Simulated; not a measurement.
**PbF2: how the settings move a single-point run**

Question: which choices in the input matter for PbF2?

Computed with an electronic-structure code (reference: DFT, PBE, all-electron LAPW, scalar-relativistic, unless a step's input says otherwise).

### Step 1. The structure to begin with

Symmetry: R3m, No. 160, trigonal system. Conventional cell: a = 4.183 Å, b = 4.183 Å, c = 10.247 Å, α = 90.00°, β = 90.00°, γ = 120.00°. Pb (site symmetry 3m) is surrounded by 8 F at 2.43 to 2.82 Å. F (site symmetry 3m) has 4 Pb at 2.49 to 2.82 Å as nearest neighbours. F (site symmetry 3m) is surrounded by 4 Pb at 2.43 to 2.61 Å.

Structure file:

```cif
data_structure
_symmetry_space_group_name_H-M 'R3m:H'
_symmetry_Int_Tables_number 160
_cell_length_a 4.1832
_cell_length_b 4.1832
_cell_length_c 10.2466
_cell_angle_alpha 90.000
_cell_angle_beta 90.000
_cell_angle_gamma 120.000
_cell_volume 155.28
loop_
_atom_site_label
_atom_site_type_symbol
_atom_site_symmetry_multiplicity
_atom_site_Wyckoff_symbol
_atom_site_fract_x
_atom_site_fract_y
_atom_site_fract_z
_atom_site_occupancy
Pb1 Pb 3 a 0.66667 0.33333 0.32083 1
F1 F 3 a 0.33333 0.66667 0.92917 1
F2 F 3 a 0.66667 0.33333 0.08333 1
```

### Step 2. The reference run

Input file input.yaml:

```yaml
crystal:
  lattice:
    - [0.0, 2.9579484323, 2.9579484323]
    - [2.9579484323, 0.0, 2.9579484323]
    - [2.9579484323, 2.9579484323, 0.0]
  atoms:
    - { symbol: Pb, position: [0.0125, 0.0125, 0.0125] }
    - { symbol: F, position: [0.7375, 0.7375, 0.7375] }
    - { symbol: F, position: [0.25, 0.25, 0.25] }
kpoints:
  mp_grid: { grid: [7, 7, 7] }
scf:
  occupations: { method: fermi_dirac, width: 0.03 }
hamiltonian:
  xc: pbe
  pseudopotentials: { kind: all_electron, lapw: { basis_error: 0.001 } }
output:
  forces: true
  stress: true
  eigenvalues: true
  populations: true
```

Launch:

```sh
$ dft run input.yaml --threads 1 --pin off --max-ram 3072MiB --backend cpu --events-out ev --progress --plain --runs-dir out
```

The main lines of its log:

```text
[...]
Basis set: ecut = 293.9975902364671 eV, 609 PW (Γ), exchange–correlation at level 2
[...]
k-points: 44 of 343 (time reversal used)
[...]
SCF iter   1: F=—  HF=-573507.583873 eV  |F-HF|=—  |Δ(HF+E_count)|=         —  Δρ=5.59e-2  dr2=2.31e0  ethr=3.85e-3  ⟨swp⟩=2.0  Hψ=9720  notcnv=0
preconditioner: auto → none  [insulator: Δε(μ)=5.473 eV  Ē_g=20.334 eV  σ=0.030 eV  W_gap=1.00  n_scr=14 (ndim 8)  ℏωp=27.3 eV  f_vac=0.197  D(μ)=0.00/eV (n_scr^D=0)  ε∞_Penn≈2.8]
[...]
SCF iter   2: F=—  HF=-573506.227969 eV  |F-HF|=—  |Δ(HF+E_count)|=    1.36e0  Δρ=1.28e-2  dr2=7.55e-2  ethr=1.26e-4  ⟨swp⟩=2.0  Hψ=8043  notcnv=0
[...]
SCF iter   8: F=—  HF=-573505.675389 eV  |F-HF|=—  |Δ(HF+E_count)|=   3.29e-5  Δρ=1.52e-5  dr2=1.52e-7  ethr=1.10e-7  ⟨swp⟩=2.0  Hψ=4577  notcnv=0
SCF iter   9: F=-573505.675389 eV  HF=-573505.675389 eV  |F-HF|=6.40e-9  |Δ(HF+E_count)|=   8.38e-9  Δρ=2.47e-6  dr2=2.72e-9  ethr=2.53e-10  ⟨swp⟩=3.0  Hψ=4880  notcnv=0
[...]
SCF converged after 9 iterations
Free energy (F): -573505.675389 eV
[...]
E sigma→0 (E₀):  -573505.675389 eV
Fermi energy:    10.157831 eV
[...]
  P = ⅓ Tr σ = 3.9826 GPa (39.826 kbar)
[...]
```

It took 43 s on 1 thread of Arm Neoverse V1, shared host; peak memory 0.37 GiB.

### Step 3. Variant: symmetry.detect false

Edit input.yaml of step 2 so:

```diff
@@ -9,2 +9,3 @@
     - { symbol: F, position: [0.25, 0.25, 0.25] }
+  symmetry: { detect: false }
 kpoints:
```

Launch:

```sh
$ dft run input.yaml --threads 1 --pin off --max-ram 3072MiB --backend cpu --events-out ev --progress --plain --runs-dir out
```

What it wrote:

```text
Pb: projections on atomic orbitals take those of the free atom 1s2 2s2 2p6 3s2 3p6 3d10 4s2 4p6 4d10 4f14 5s2 5p6 5d10 6s2 6p2, of charge +0.00 (hamiltonian.pseudopotentials.projection_atoms)
F: projections on atomic orbitals take those of the free atom 1s2 2s2 2p5, of charge +0.00 (hamiltonian.pseudopotentials.projection_atoms)
LAPW: plane waves up to 8.784 Å⁻¹, error target 1.0e-3 eV per atom; small_component_spin mean_spin; F in spheres of 1.087 Å, 7 of its electrons in bands, Dirac shells []; Pb in spheres of 1.346 Å, 46 of its electrons in bands, Dirac shells []
Engine: dft
Pseudopotentials: kind: all_electron
Pseudopotential: Pb, LAPW, valence charge 46, Koelling and Harmon's equation, gaussian nucleus
Pseudopotential: F, LAPW, valence charge 7, Koelling and Harmon's equation, gaussian nucleus
Functional definition: PBE
  parameter kappa = 0.804
  parameter beta = 0.06672455060314922
  exchange = pbe_x(kappa = kappa, mu = beta*pi^2/3)
  correlation = pbe_c(beta = beta)
Crystal: 3 atoms, lattice volume = 51.761 Å³
Basis set: ecut = 293.9975902364671 eV, 609 PW (Γ), exchange–correlation at level 2
Bands: 36, of which v1, the nominal top of the filled ones, is band 30 counted from 1 (29 counted from 0)
Symmetry: 1 space group operations
k-points: 172 of 343 (time reversal used)
Non-local potential: Pb, projectors of the file, none
Non-local potential: F, projectors of the file, none
Initial density: superposition of atomic densities (chi_scale 0.1, normalization cell, long waves kept (reshape's long-wave potential 0.00 eV rms))
Initial wavefunctions: plane waves of lowest kinetic energy (no species holds an atomic orbital)
Functional: x = pbe(κ = 0.804, μ = 0.2195149727645171), c = pbe(β = 0.06672455060314922)
iter 1 solved again at ethr=3.85e-3 eV; its pass at ethr=1.00e-1 eV (dr2=2.31e0 eV) is discarded
SCF iter   1: F=—  HF=-573507.583870 eV  |F-HF|=—  |Δ(HF+E_count)|=         —  Δρ=5.59e-2  dr2=2.31e0  ethr=3.85e-3  ⟨swp⟩=2.0  Hψ=38029  notcnv=0
preconditioner: auto → none  [insulator: Δε(μ)=5.473 eV  Ē_g=20.334 eV  σ=0.030 eV  W_gap=1.00  n_scr=14 (ndim 8)  ℏωp=27.3 eV  f_vac=0.197  D(μ)=0.00/eV (n_scr^D=0)  ε∞_Penn≈2.8]
iter 2 solved again at ethr=1.26e-4 eV; its pass at ethr=3.85e-3 eV (dr2=7.55e-2 eV) is discarded
SCF iter   2: F=—  HF=-573506.227977 eV  |F-HF|=—  |Δ(HF+E_count)|=    1.36e0  Δρ=1.29e-2  dr2=7.55e-2  ethr=1.26e-4  ⟨swp⟩=2.0  Hψ=31485  notcnv=0
SCF iter   3: F=—  HF=-573505.687092 eV  |F-HF|=—  |Δ(HF+E_count)|=   5.41e-1  Δρ=1.12e-2  dr2=9.61e-2  ethr=1.26e-4  ⟨swp⟩=3.0  Hψ=21037  notcnv=0
SCF iter   4: F=—  HF=-573505.679443 eV  |F-HF|=—  |Δ(HF+E_count)|=   7.65e-3  Δρ=2.05e-3  dr2=3.32e-3  ethr=1.26e-4  ⟨swp⟩=3.0  Hψ=18317  notcnv=0
SCF iter   5: F=—  HF=-573505.676272 eV  |F-HF|=—  |Δ(HF+E_count)|=   3.17e-3  Δρ=1.11e-3  dr2=9.53e-4  ethr=5.53e-6  ⟨swp⟩=2.0  Hψ=17889  notcnv=0
SCF iter   6: F=—  HF=-573505.675501 eV  |F-HF|=—  |Δ(HF+E_count)|=   7.71e-4  Δρ=3.70e-4  dr2=1.12e-4  ethr=1.59e-6  ⟨swp⟩=3.0  Hψ=18837  notcnv=0
SCF iter   7: F=—  HF=-573505.675422 eV  |F-HF|=—  |Δ(HF+E_count)|=   7.94e-5  Δρ=2.95e-4  dr2=6.62e-5  ethr=1.87e-7  ⟨swp⟩=3.0  Hψ=18082  notcnv=0
SCF iter   8: F=—  HF=-573505.675389 eV  |F-HF|=—  |Δ(HF+E_count)|=   3.29e-5  Δρ=1.52e-5  dr2=1.52e-7  ethr=1.10e-7  ⟨swp⟩=2.0  Hψ=17890  notcnv=0
SCF iter   9: F=-573505.675389 eV  HF=-573505.675389 eV  |F-HF|=6.87e-9  |Δ(HF+E_count)|=   6.75e-9  Δρ=2.47e-6  dr2=2.72e-9  ethr=2.53e-10  ⟨swp⟩=3.0  Hψ=19089  notcnv=0
SCF 1 converged in 9 iterations: F = -573505.675389 eV  dr2 = 2.72e-9
SCF converged after 9 iterations
Free energy (F): -573505.675389 eV
Harris-Foulkes:  -573505.675389 eV  (|F-HF|=6.87e-9)
Internal energy: -573505.675389 eV  (E = F + TS)
E sigma→0 (E₀):  -573505.675389 eV
Fermi energy:    10.157832 eV
--- Per-component energies (eV) ---
  E_band       = -6250.296168
  E_kinetic    = 660410.062442
  E_xc         = -11147.326353
  E_electrostatic = -1222768.411478  (all electrons and nuclei)
  E_smearing   = -0.000000  (= −TS)
  E_closure    = 0.000000  (closes the sum)
  E_atoms      = -573491.407447  (free atoms, spherical and without spin; not in F)
  Σ components = -573505.675389   (vs F -573505.675389, Δ=0.00e0)
  Basis errors (estimates in eV, not in F): energy 3.9e-4 per atom: plane waves 3.6e-4 (2.1e-4 summed), levels above the bands 1.6e-175, relativity 2.1e-8, radial functions 3.1e-5, core shells 4.0e-8; eigenvalues (radial functions only) 1.1e-5; not estimated: angular momenta, meshes, grids; target (lapw.basis_error) 1.0e-3; muffin-tin radii F 1.087 Å, Pb 1.346 Å
--- Forces (eV/Å), atoms counted from 1 ---
  atom   1  Pb    -0.16256692    -0.16256692    -0.16256843
  atom   2  F      0.19334224     0.19334229     0.19334285
  atom   3  F     -0.03077730    -0.03077734    -0.03077646
  max |Σ_I F_I| component: 2.04e-6 eV/Å
--- Stress (GPa, compression-positive) ---
        3.982651      -0.402132      -0.402127
       -0.402132       3.982652      -0.402126
       -0.402127      -0.402126       3.982644
  P = ⅓ Tr σ = 3.9826 GPa (39.826 kbar)
--- Band table (eV; the first three rows and the last of 172) ---
  k-point 0: bands = ["-386.7435", "-386.7435", "-386.7387", "-386.7387", "-386.7386", "-129.1406", "-118.1615", "-118.1615", "-118.1612", "-118.1590", "-118.1590", "-118.1584", "-118.1554", "-71.0047", "-70.9924", "-70.9924", "-13.3263", "-12.6995", "-6.5699", "-6.5699", "-6.5497", "-6.5078", "-6.5078", "3.2527", "5.2499", "5.2806", "5.2806", "5.8123", "5.8123", "5.9503", "14.6592", "14.7713", "14.7713", "18.4752", "22.9171", "22.9171"]
  k-point 1: bands = ["-386.7435", "-386.7435", "-386.7387", "-386.7387", "-386.7386", "-129.1406", "-118.1615", "-118.1615", "-118.1612", "-118.1590", "-118.1590", "-118.1584", "-118.1554", "-71.0047", "-70.9924", "-70.9924", "-13.2865", "-12.7346", "-6.5699", "-6.5617", "-6.5101", "-6.5067", "-6.4984", "2.8716", "5.1356", "5.2083", "5.2626", "5.8080", "5.8827", "6.3639", "14.0587", "14.8333", "14.9606", "19.5826", "22.3963", "22.5517"]
  k-point 2: bands = ["-386.7435", "-386.7435", "-386.7387", "-386.7387", "-386.7386", "-129.1406", "-118.1615", "-118.1615", "-118.1612", "-118.1590", "-118.1590", "-118.1584", "-118.1554", "-71.0047", "-70.9925", "-70.9924", "-13.1849", "-12.8230", "-6.5531", "-6.5521", "-6.5025", "-6.4950", "-6.4157", "2.2582", "4.9569", "5.0570", "5.2183", "5.7803", "5.7905", "7.2368", "13.2734", "15.1302", "15.4012", "20.8457", "21.7293", "22.1361"]
  k-point 171: bands = ["-386.7435", "-386.7435", "-386.7387", "-386.7387", "-386.7386", "-129.1406", "-118.1615", "-118.1615", "-118.1612", "-118.1590", "-118.1590", "-118.1584", "-118.1554", "-71.0048", "-70.9925", "-70.9924", "-13.0195", "-12.9690", "-6.5402", "-6.5309", "-6.4791", "-6.4755", "-6.3588", "1.7371", "4.6495", "4.8154", "5.2158", "5.8444", "5.9424", "7.8893", "13.1209", "14.8829", "15.8555", "19.6747", "21.5577", "22.7825"]
--- Löwdin populations: 3 sites ---
  site symbol       q [e]
     0     Pb     80.8842
     1      F      9.5223
     2      F      9.5226
  spilling = 0.000708 (of n_electrons = 100.000000)
```

It took 2.6 min on 1 thread of Arm Neoverse V1, shared host; peak memory 0.74 GiB.

Energy and cycle count are those of the reference, so the change (use of symmetry) left the result and the number of cycles as they were. Cost: 2.6 min against 43 s.

### Step 4. All runs together

```
                     run     ending  energy change  pressure (GPa)  gap (eV)  force (eV/Å)  cycles     time
               reference  converged              0             4.0      4.44          0.33       9     43 s
1: symmetry.detect false  converged   0.0 meV/atom             4.0      4.44          0.33       9  2.6 min
```

Residual by cycle in the longest SCF loop of each run; runs are numbered as in the table. The quantity is the density residual dr2, in eV.

```
cycle  reference    run 1
    1       2.31     2.31
    2     0.0755   0.0755
    3     0.0961   0.0961
    4    0.00332  0.00332
    5     9.5e-4   9.5e-4
    6     1.1e-4   1.1e-4
    7     6.6e-5   6.6e-5
    8     1.5e-7   1.5e-7
    9     2.7e-9   2.7e-9
```

Energy and cycle count are those of the reference, so the change (use of symmetry) left the result and the number of cycles as they were. Cost: 2.6 min against 43 s. The gap of the reference lacks spin-orbit coupling, though the cell holds Pb.

The gaps are Kohn-Sham values of a semilocal functional, not quasiparticle or optical gaps. Such gaps usually fall short of the measured ones; spin-orbit coupling, left out here, narrows gaps with Pb, so the two errors partly cancel.
